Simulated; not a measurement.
# GaGe (F-43m): a series of runs

The runs below take GaGe through band structure, single point, equation of state, with LDA.

All numbers are computed with an electronic-structure code; they aren't measurements. Logs are shortened: lines on timing, memory, paths and dates and some standing lists are left out, and cuts for length are marked.

### Step 1. The structure

It takes space group F-43m (No. 216, cubic). Conventional cell: a = 5.796 Å, b = 5.796 Å, c = 5.796 Å, α = 90.00°, β = 90.00°, γ = 90.00°. Ge (site symmetry -43m) is surrounded by 4 Ga at 2.51 Å. Ga (site symmetry -43m) has 4 Ge at 2.51 Å as nearest neighbours.

The cell comes from a database or a generator and needn't be the stable form of this composition.

### Step 2. Band structure, LDA

File input.yaml:

```yaml
crystal:
  lattice:
    - [0.0, 2.897844, 2.897844]
    - [2.897844, 0.0, 2.897844]
    - [2.897844, 2.897844, 0.0]
  atoms:
    - { symbol: Ge, position: [0.0, 0.0, 0.0] }
    - { symbol: Ga, position: [0.25, 0.25, 0.25] }
hamiltonian:
  xc: lda
  pseudopotentials: { kind: paw }
kpoints:
  mp_grid: { grid: [8, 8, 8] }
  band_path:
    path:
      - [[0.0, 0.0, 0.0], [0.5, 0.0, 0.5], [0.5, 0.25, 0.75], [0.375, 0.375, 0.75], [0.0, 0.0, 0.0], [0.5, 0.5, 0.5], [0.625, 0.25, 0.625], [0.5, 0.25, 0.75], [0.5, 0.5, 0.5], [0.375, 0.375, 0.75]]
      - [[0.625, 0.25, 0.625], [0.5, 0.0, 0.5]]
    npoints: 14
scf:
  occupations: { method: fermi_dirac, width: 0.05 }
  n_extra_bands: 6
output:
  forces: true
  stress: true
  eigenvalues: true
  fatbands: true
```

Potentials or basis: built-in PAW.

Run with:

```sh
> dft run input.yaml --threads 2 --pin off --max-ram 5632MiB --backend cpu --events-out ev --progress --plain --runs-dir out
```

What it wrote:

```text
Warning: RAYON_NUM_THREADS=2 ignored (pool sized by the plan → 2); use --threads N
scf.n_extra_bands = 6 over 14 filled bands (N_el = 27.0): the run solves 20 bands
Engine: dft, aarch64-unknown-linux-gnu
Pseudopotentials: kind: paw
Pseudopotential: Ge, paw, valence charge 14, recommended cutoff 420 eV (normal), Ge.paw
Pseudopotential: Ga, paw, valence charge 13, recommended cutoff 420 eV (normal), Ga.paw
Functional definition: SPW92
  exchange = slater_x
  correlation = pw_c
Crystal: 2 atoms, lattice volume = 48.669 Å³
Basis set: ecut = 420 eV, 941 PW (Γ)
Bands: 20, of which v1, the nominal top of the filled ones, is band 14 counted from 1 (13 counted from 0)
Symmetry: 24 space group operations
Space group: F-43m (ITA 216), of the structure as read, at distance tolerance 3.7e-5 Å
k-points: 29 of 512 (time reversal used)
Non-local potential: Ge, projectors of the file, l = 0: 2, l = 1: 2, l = 2: 3, l = 3: 1
Non-local potential: Ga, projectors of the file, l = 0: 2, l = 1: 2, l = 2: 3, l = 3: 1
PAW form: soft (Blöchl's): semilocal exchange-correlation on the pseudo side does not see the compensation charge
PAW frozen core: Ge, regenerated for the run's functional, and the local potential with it (the file was generated under x = pbe(κ = 0.804, μ = 0.2195149727645171), c = pbe(β = 0.06672455060314922))
PAW frozen core: Ga, regenerated for the run's functional, and the local potential with it (the file was generated under x = pbe(κ = 0.804, μ = 0.2195149727645171), c = pbe(β = 0.06672455060314922))
PAW one-centre angular grid: Ge, 590 points (default); XC on 64 Gauss nodes
PAW one-centre angular grid: Ga, 590 points (default); XC on 64 Gauss nodes
Initial density: superposition of atomic densities (neutral atoms: chi_scale 0, normalization atom), corrected by the library's trained network
Initial wavefunctions: pseudopotential atomic-orbital guess
Functional: x = slater, c = lda
SCF iter   1: F=—  HF=-7922.289160 eV  |F-HF|=—  |Δ(HF+E_count)|=         —  Δρ=4.98e-3  dr2=4.53e-3  ethr=1.77e-3  ⟨swp⟩=6.0  Hψ=2842  notcnv=0  defer=1
preconditioner: auto → LDOS  [insulator: Δε(μ)=0.278 eV  Ē_g=22.172 eV  σ=0.050 eV  W_gap=0.68  n_scr=14 (ndim 8)  ℏωp=27.7 eV  f_vac=0.056  D(μ)=1.09/eV (n_scr^D=8)  ε∞_Penn≈2.6  β→1.0]
SCF iter   2: F=—  HF=-7922.287592 eV  |F-HF|=—  |Δ(HF+E_count)|=   1.57e-3  Δρ=6.01e-4  dr2=9.41e-5  ethr=1.68e-5  ⟨swp⟩=3.0  Hψ=1179  notcnv=0  defer=7
SCF iter   3: F=—  HF=-7922.287562 eV  |F-HF|=—  |Δ(HF+E_count)|=   3.03e-5  Δρ=5.89e-4  dr2=1.04e-4  ethr=3.49e-7  ⟨swp⟩=2.0  Hψ=919  notcnv=0  defer=7
SCF iter   4: F=—  HF=-7922.287435 eV  |F-HF|=—  |Δ(HF+E_count)|=   1.26e-4  Δρ=1.79e-4  dr2=9.70e-6  ethr=3.49e-7  ⟨swp⟩=2.0  Hψ=911  notcnv=0  defer=7
SCF iter   5: F=—  HF=-7922.287422 eV  |F-HF|=—  |Δ(HF+E_count)|=   1.32e-5  Δρ=5.06e-5  dr2=6.88e-7  ethr=3.59e-8  ⟨swp⟩=2.0  Hψ=910  notcnv=0  defer=7
SCF iter   6: F=-7922.287421 eV  HF=-7922.287421 eV  |F-HF|=1.22e-7  |Δ(HF+E_count)|=   1.05e-6  Δρ=1.23e-5  dr2=5.77e-8  ethr=3.70e-10  ⟨swp⟩=7.8  Hψ=2725  notcnv=0
SCF 1 converged in 6 iterations: F = -7922.287421 eV  dr2 = 5.77e-8
NSCF: frozen V_eff on 142 k-points
SCF converged after 6 iterations
Free energy (F): -7922.287421 eV
Harris-Foulkes:  -7922.287421 eV  (|F-HF|=1.22e-7)
Internal energy: -7922.278856 eV  (E = F + TS)
E sigma→0 (E₀):  -7922.283139 eV
Entropy (-TS):   -0.008565 eV (-4.282 meV/atom)
Fermi energy:    6.030136 eV
--- Per-component energies (eV) ---
  E_band       = -251.236242
  E_kinetic    = 225.931935
  E_local      = -4647.583845  (includes V_loc(G=0)·N_el)
  E_nonlocal   = 844.441984
  E_hartree    = 2086.196799
  E_xc         = -143.386540
  E_vxc        = -122.738578  (∫ρ·V_xc dr)
  E_paw        = -3849.979840  (= ΣΔE_a)
  E_vpaw       = -723.680169  (= ΣTr[D̂ρ^β])
  E_aug_tail   = 0.000196  (compensation charges beyond the density's cutoff)
  E_ewald      = -2441.536352
  E_core_change = 3.636806  (= ΣΔE_core)
  E_smearing   = -0.008565  (= −TS)
  E_closure    = 0.000000  (closes the sum)
  Σ components = -7922.287421   (vs F -7922.287421, Δ=0.00e0)
--- Forces (eV/Å), atoms counted from 1 ---
  atom   1  Ge     0.00000000    -0.00000000    -0.00000000
  atom   2  Ga    -0.00000000    -0.00000000     0.00000000
  max |Σ_I F_I| component: 5.09e-17 eV/Å
--- Stress (GPa, compression-positive) ---
       -4.108174       0.000000       0.000000
        0.000000      -4.108174      -0.000000
        0.000000      -0.000000      -4.108174
  P = ⅓ Tr σ = -4.1082 GPa (-41.082 kbar)
--- Band table (eV; the first three rows and the last of 29) ---
  k-point 0: bands = ["-18.0090", "-18.0090", "-18.0090", "-17.9895", "-17.9895", "-8.3852", "-8.3852", "-8.3852", "-8.3252", "-8.3252", "-4.5391", "7.7157", "7.7157", "7.7157", "7.8946", "10.3737", "10.3737", "10.3737", "13.5892", "16.8175"]
  k-point 1: bands = ["-18.0090", "-18.0086", "-18.0086", "-17.9894", "-17.9894", "-8.3891", "-8.3825", "-8.3825", "-8.3255", "-8.3255", "-4.3573", "5.5712", "7.4143", "7.4143", "8.8064", "10.7797", "10.7797", "11.1146", "14.5601", "15.8361"]
  k-point 2: bands = ["-18.0089", "-18.0077", "-18.0077", "-17.9891", "-17.9891", "-8.3987", "-8.3768", "-8.3768", "-8.3255", "-8.3255", "-3.8325", "3.3317", "6.9063", "6.9063", "8.4519", "11.3372", "11.3372", "13.0303", "15.0789", "15.5955"]
  k-point 28: bands = ["-18.0087", "-18.0073", "-18.0037", "-17.9901", "-17.9874", "-8.4228", "-8.3620", "-8.3527", "-8.3333", "-8.3240", "-1.4603", "0.3265", "3.8825", "3.9925", "11.7346", "11.8052", "12.0976", "12.4610", "18.0006", "18.6529"]
```

It took 5.2 s on 2 threads of Arm Neoverse V2, shared host; peak memory 0.32 GiB.

What came out:

| Quantity | Value |
| --- | --- |
| Free energy | -7922.2874 eV |
| Pressure | -4.1 GPa |
| Band gap on the k mesh | none (metal or under the smearing width) |

Levels at the corners of the path, in eV from the Fermi level:
| point | band 12 | band 13 | band 14 | band 15 | band 16 | band 17 |
| --- | --- | --- | --- | --- | --- | --- |
| Γ | 1.69 | 1.69 | 1.69 | 1.86 | 4.34 | 4.34 |
| X | -5.85 | -1.25 | -1.25 | 2.28 | 2.38 | 10.91 |
| W | -5.70 | -2.15 | -2.04 | 5.70 | 5.78 | 6.07 |
| K | -5.63 | -2.52 | -0.82 | 2.74 | 5.54 | 8.63 |
| Γ | 1.69 | 1.69 | 1.69 | 1.86 | 4.34 | 4.34 |
| L | -5.40 | 0.38 | 0.38 | 1.95 | 5.34 | 5.34 |
| U | -5.63 | -2.52 | -0.82 | 2.74 | 5.54 | 8.63 |
| W | -5.70 | -2.15 | -2.04 | 5.70 | 5.78 | 6.07 |
| L | -5.40 | 0.38 | 0.38 | 1.95 | 5.34 | 5.34 |
| K | -5.63 | -2.52 | -0.82 | 2.74 | 5.54 | 8.63 |
| U | -5.63 | -2.52 | -0.82 | 2.74 | 5.54 | 8.63 |
| X | -5.85 | -1.25 | -1.25 | 2.28 | 2.38 | 10.91 |

Caveat: the PAW data sets come from PBE, with cores solved anew for the run's functional, which leaves a small shift of forces and pressure.

### Step 3. Single point, LDA, 22.87 Å³/atom (volume scaled by 0.94)

File input.yaml:

```yaml
crystal:
  lattice:
    - [0.0, 2.8386877276, 2.8386877276]
    - [2.8386877276, 0.0, 2.8386877276]
    - [2.8386877276, 2.8386877276, 0.0]
  atoms:
    - { symbol: Ge, position: [0.0, 0.0, 0.0] }
    - { symbol: Ga, position: [0.25, 0.25, 0.25] }
hamiltonian:
  xc: lda
  pseudopotentials: { kind: paw }
kpoints:
  mp_grid: { grid: [8, 8, 8] }
scf:
  occupations: { method: fermi_dirac, width: 0.05 }
output:
  forces: true
  stress: true
  eigenvalues: true
```

Potentials or basis: built-in PAW.

Run with:

```sh
> dft run input.yaml --threads 2 --pin off --max-ram 5632MiB --backend cpu --events-out ev --progress --plain --runs-dir out
```

What it wrote:

```text
Warning: RAYON_NUM_THREADS=2 ignored (pool sized by the plan → 2); use --threads N
Engine: dft, aarch64-unknown-linux-gnu
Pseudopotentials: kind: paw
Pseudopotential: Ge, paw, valence charge 14, recommended cutoff 420 eV (normal), Ge.paw
Pseudopotential: Ga, paw, valence charge 13, recommended cutoff 420 eV (normal), Ga.paw
Functional definition: SPW92
  exchange = slater_x
  correlation = pw_c
Crystal: 2 atoms, lattice volume = 45.749 Å³
Basis set: ecut = 420 eV, 893 PW (Γ)
Bands: 18, of which v1, the nominal top of the filled ones, is band 14 counted from 1 (13 counted from 0)
Symmetry: 24 space group operations
Space group: F-43m (ITA 216), of the structure as read, at distance tolerance 3.6e-5 Å
[... 33 lines left out ...]
  E_xc         = -144.235849
  E_vxc        = -123.835425  (∫ρ·V_xc dr)
  E_paw        = -3849.978249  (= ΣΔE_a)
  E_vpaw       = -723.664478  (= ΣTr[D̂ρ^β])
  E_aug_tail   = 0.000093  (compensation charges beyond the density's cutoff)
  E_ewald      = -2492.416267
  E_core_change = 3.636806  (= ΣΔE_core)
  E_smearing   = -0.008304  (= −TS)
  E_closure    = -0.000000  (closes the sum)
  Σ components = -7922.336952   (vs F -7922.336952, Δ=0.00e0)
--- Forces (eV/Å), atoms counted from 1 ---
  atom   1  Ge     0.00000000    -0.00000000    -0.00000000
  atom   2  Ga    -0.00000000     0.00000000     0.00000000
  max |Σ_I F_I| component: 1.85e-17 eV/Å
--- Stress (GPa, compression-positive) ---
       -1.142351       0.000000      -0.000000
        0.000000      -1.142351      -0.000000
        0.000000      -0.000000      -1.142351
  P = ⅓ Tr σ = -1.1424 GPa (-11.424 kbar)
--- Band table (eV; the first three rows and the last of 29) ---
  k-point 0: bands = ["-17.3280", "-17.3280", "-17.3280", "-17.3044", "-17.3044", "-7.7490", "-7.7490", "-7.7490", "-7.6773", "-7.6773", "-4.2168", "8.5141", "8.5141", "8.5141", "9.1804", "11.1823", "11.1823", "11.1823"]
  k-point 1: bands = ["-17.3280", "-17.3275", "-17.3275", "-17.3043", "-17.3043", "-7.7541", "-7.7458", "-7.7458", "-7.6777", "-7.6777", "-4.0225", "6.4006", "8.1839", "8.1839", "9.8637", "11.6208", "11.6208", "12.0908"]
  k-point 2: bands = ["-17.3279", "-17.3264", "-17.3264", "-17.3039", "-17.3039", "-7.7664", "-7.7387", "-7.7387", "-7.6777", "-7.6777", "-3.4599", "4.0103", "7.6376", "7.6376", "9.4390", "12.1983", "12.1983", "14.1475"]
  k-point 28: bands = ["-17.3276", "-17.3260", "-17.3212", "-17.3051", "-17.3016", "-7.7960", "-7.7200", "-7.7099", "-7.6872", "-7.6765", "-0.8597", "0.8682", "4.3819", "4.4906", "12.6412", "12.7785", "13.0937", "13.2893"]
```

Run time: 1.1 s. Hardware: 2 threads of Arm Neoverse V2, shared host; peak memory 0.31 GiB.

Results:

```yaml
Free_energy: -7922.3370 eV
Pressure: -1.1 GPa
Band_gap_on_the_k_mesh: none (metal or under the smearing width)
```

Caveat: the PAW data sets come from PBE, with cores solved anew for the run's functional, which leaves a small shift of forces and pressure.

### Step 4. Single point, LDA, 23.36 Å³/atom (volume scaled by 0.96)

Changes to input.yaml since step 3:

```diff
@@ -2,5 +2,5 @@
   lattice:
-    - [0.0, 2.8386877276, 2.8386877276]
-    - [2.8386877276, 0.0, 2.8386877276]
-    - [2.8386877276, 2.8386877276, 0.0]
+    - [0.0, 2.8586791449, 2.8586791449]
+    - [2.8586791449, 0.0, 2.8586791449]
+    - [2.8586791449, 2.8586791449, 0.0]
   atoms:
```

Run with:

```sh
> dft run input.yaml --threads 2 --pin off --max-ram 5632MiB --backend cpu --events-out ev --progress --plain --runs-dir out
```

It took 1.1 s on 2 threads of Arm Neoverse V2, shared host; peak memory 0.31 GiB.

It converged, with:

```yaml
Free_energy: -7922.3266 eV
Pressure: -2.3 GPa
Band_gap_on_the_k_mesh: none (metal or under the smearing width)
```

Caveat: the PAW data sets come from PBE, with cores solved anew for the run's functional, which leaves a small shift of forces and pressure.

### Step 5. Single point, LDA, 23.85 Å³/atom (volume scaled by 0.98)

Changes to input.yaml since step 4:

```diff
@@ -2,5 +2,5 @@
   lattice:
-    - [0.0, 2.8586791449, 2.8586791449]
-    - [2.8586791449, 0.0, 2.8586791449]
-    - [2.8586791449, 2.8586791449, 0.0]
+    - [0.0, 2.8783947965, 2.8783947965]
+    - [2.8783947965, 0.0, 2.8783947965]
+    - [2.8783947965, 2.8783947965, 0.0]
   atoms:
```

Run with:

```sh
> dft run input.yaml --threads 2 --pin off --max-ram 5632MiB --backend cpu --events-out ev --progress --plain --runs-dir out
```

Wall time 1.1 s (2 threads of Arm Neoverse V2, shared host); peak memory 0.32 GiB.

The run converged. Its results:

| Item | Value |
| --- | --- |
| Free energy | -7922.3098 eV |
| Pressure | -3.2 GPa |
| Band gap on the k mesh | none (metal or under the smearing width) |

Caveat: the PAW data sets come from PBE, with cores solved anew for the run's functional, which leaves a small shift of forces and pressure.

### Step 6. Single point, LDA, 24.33 Å³/atom

Changes to input.yaml since step 5:

```diff
@@ -2,5 +2,5 @@
   lattice:
-    - [0.0, 2.8783947965, 2.8783947965]
-    - [2.8783947965, 0.0, 2.8783947965]
-    - [2.8783947965, 2.8783947965, 0.0]
+    - [0.0, 2.897844, 2.897844]
+    - [2.897844, 0.0, 2.897844]
+    - [2.897844, 2.897844, 0.0]
   atoms:
@@ -19 +19,5 @@
   eigenvalues: true
+  write_density: true
+  write_potential: true
+  elf: true
+  volumetric_format: npy
```

Potentials or basis: built-in PAW.

Run with:

```sh
> dft run input.yaml --threads 2 --pin off --max-ram 5632MiB --backend cpu --events-out ev --progress --plain --runs-dir out
```

Wall time 1.5 s (2 threads of Arm Neoverse V2, shared host); peak memory 0.32 GiB.

It converged, with:

| Property | Result |
| --- | --- |
| Free energy | -7922.2874 eV |
| Pressure | -4.1 GPa |
| Band gap on the k mesh | none (metal or under the smearing width) |

Caveat: the PAW data sets come from PBE, with cores solved anew for the run's functional, which leaves a small shift of forces and pressure.

### Step 7. Single point, LDA, 24.82 Å³/atom (volume scaled by 1.02)

Changes to input.yaml since step 6:

```diff
@@ -2,5 +2,5 @@
   lattice:
-    - [0.0, 2.897844, 2.897844]
-    - [2.897844, 0.0, 2.897844]
-    - [2.897844, 2.897844, 0.0]
+    - [0.0, 2.9170355792, 2.9170355792]
+    - [2.9170355792, 0.0, 2.9170355792]
+    - [2.9170355792, 2.9170355792, 0.0]
   atoms:
```

Run with:

```sh
> dft run input.yaml --threads 2 --pin off --max-ram 5632MiB --backend cpu --events-out ev --progress --plain --runs-dir out
```

Run time: 1.6 s. Hardware: 2 threads of Arm Neoverse V2, shared host; peak memory 0.32 GiB.

It converged, with:

```yaml
Free_energy: -7922.2601 eV
Pressure: -4.9 GPa
Band_gap_on_the_k_mesh: none (metal or under the smearing width)
```

Caveat: the PAW data sets come from PBE, with cores solved anew for the run's functional, which leaves a small shift of forces and pressure.

### Step 8. Single point, LDA, 25.31 Å³/atom (volume scaled by 1.04)

Changes to input.yaml since step 7:

```diff
@@ -2,5 +2,5 @@
   lattice:
-    - [0.0, 2.9170355792, 2.9170355792]
-    - [2.9170355792, 0.0, 2.9170355792]
-    - [2.9170355792, 2.9170355792, 0.0]
+    - [0.0, 2.9359778994, 2.9359778994]
+    - [2.9359778994, 0.0, 2.9359778994]
+    - [2.9359778994, 2.9359778994, 0.0]
   atoms:
```

Run with:

```sh
> dft run input.yaml --threads 2 --pin off --max-ram 5632MiB --backend cpu --events-out ev --progress --plain --runs-dir out
```

It took 1.6 s on 2 threads of Arm Neoverse V2, shared host; peak memory 0.32 GiB.

Results (log left out):

```yaml
Free_energy: -7922.2284 eV
Pressure: -5.5 GPa
Band_gap_on_the_k_mesh: none (metal or under the smearing width)
```

Caveat: the PAW data sets come from PBE, with cores solved anew for the run's functional, which leaves a small shift of forces and pressure.

### Step 9. Single point, LDA, 25.79 Å³/atom (volume scaled by 1.06)

Changes to input.yaml since step 8:

```diff
@@ -2,5 +2,5 @@
   lattice:
-    - [0.0, 2.9359778994, 2.9359778994]
-    - [2.9359778994, 0.0, 2.9359778994]
-    - [2.9359778994, 2.9359778994, 0.0]
+    - [0.0, 2.9546788998, 2.9546788998]
+    - [2.9546788998, 0.0, 2.9546788998]
+    - [2.9546788998, 2.9546788998, 0.0]
   atoms:
```

Potentials or basis: built-in PAW.

Run with:

```sh
> dft run input.yaml --threads 2 --pin off --max-ram 5632MiB --backend cpu --events-out ev --progress --plain --runs-dir out
```

Run time: 1.6 s. Hardware: 2 threads of Arm Neoverse V2, shared host; peak memory 0.32 GiB.

It converged, with:

```
Free energy            : -7922.1929 eV
Pressure               : -6.1 GPa
Band gap on the k mesh : none (metal or under the smearing width)
```

Caveat: the PAW data sets come from PBE, with cores solved anew for the run's functional, which leaves a small shift of forces and pressure.

### Step 10. Equation of state, LDA

No new run: the results of the series are fitted here.

Results:

```
Equilibrium volume : 22.43 Å³/atom (rough: see the caveat)
Bulk modulus       : 61 GPa (rough)
```

Energy against volume, from the lowest point:
```
volume (Å³/atom)  energy (meV/atom)
          22.875               0.00
          23.361               5.20
          23.848              13.57
          24.335              24.77
          24.821              38.43
          25.308              54.28
          25.795              72.04
```

Caveat: the minimum lies near or beyond the end of the volumes run.
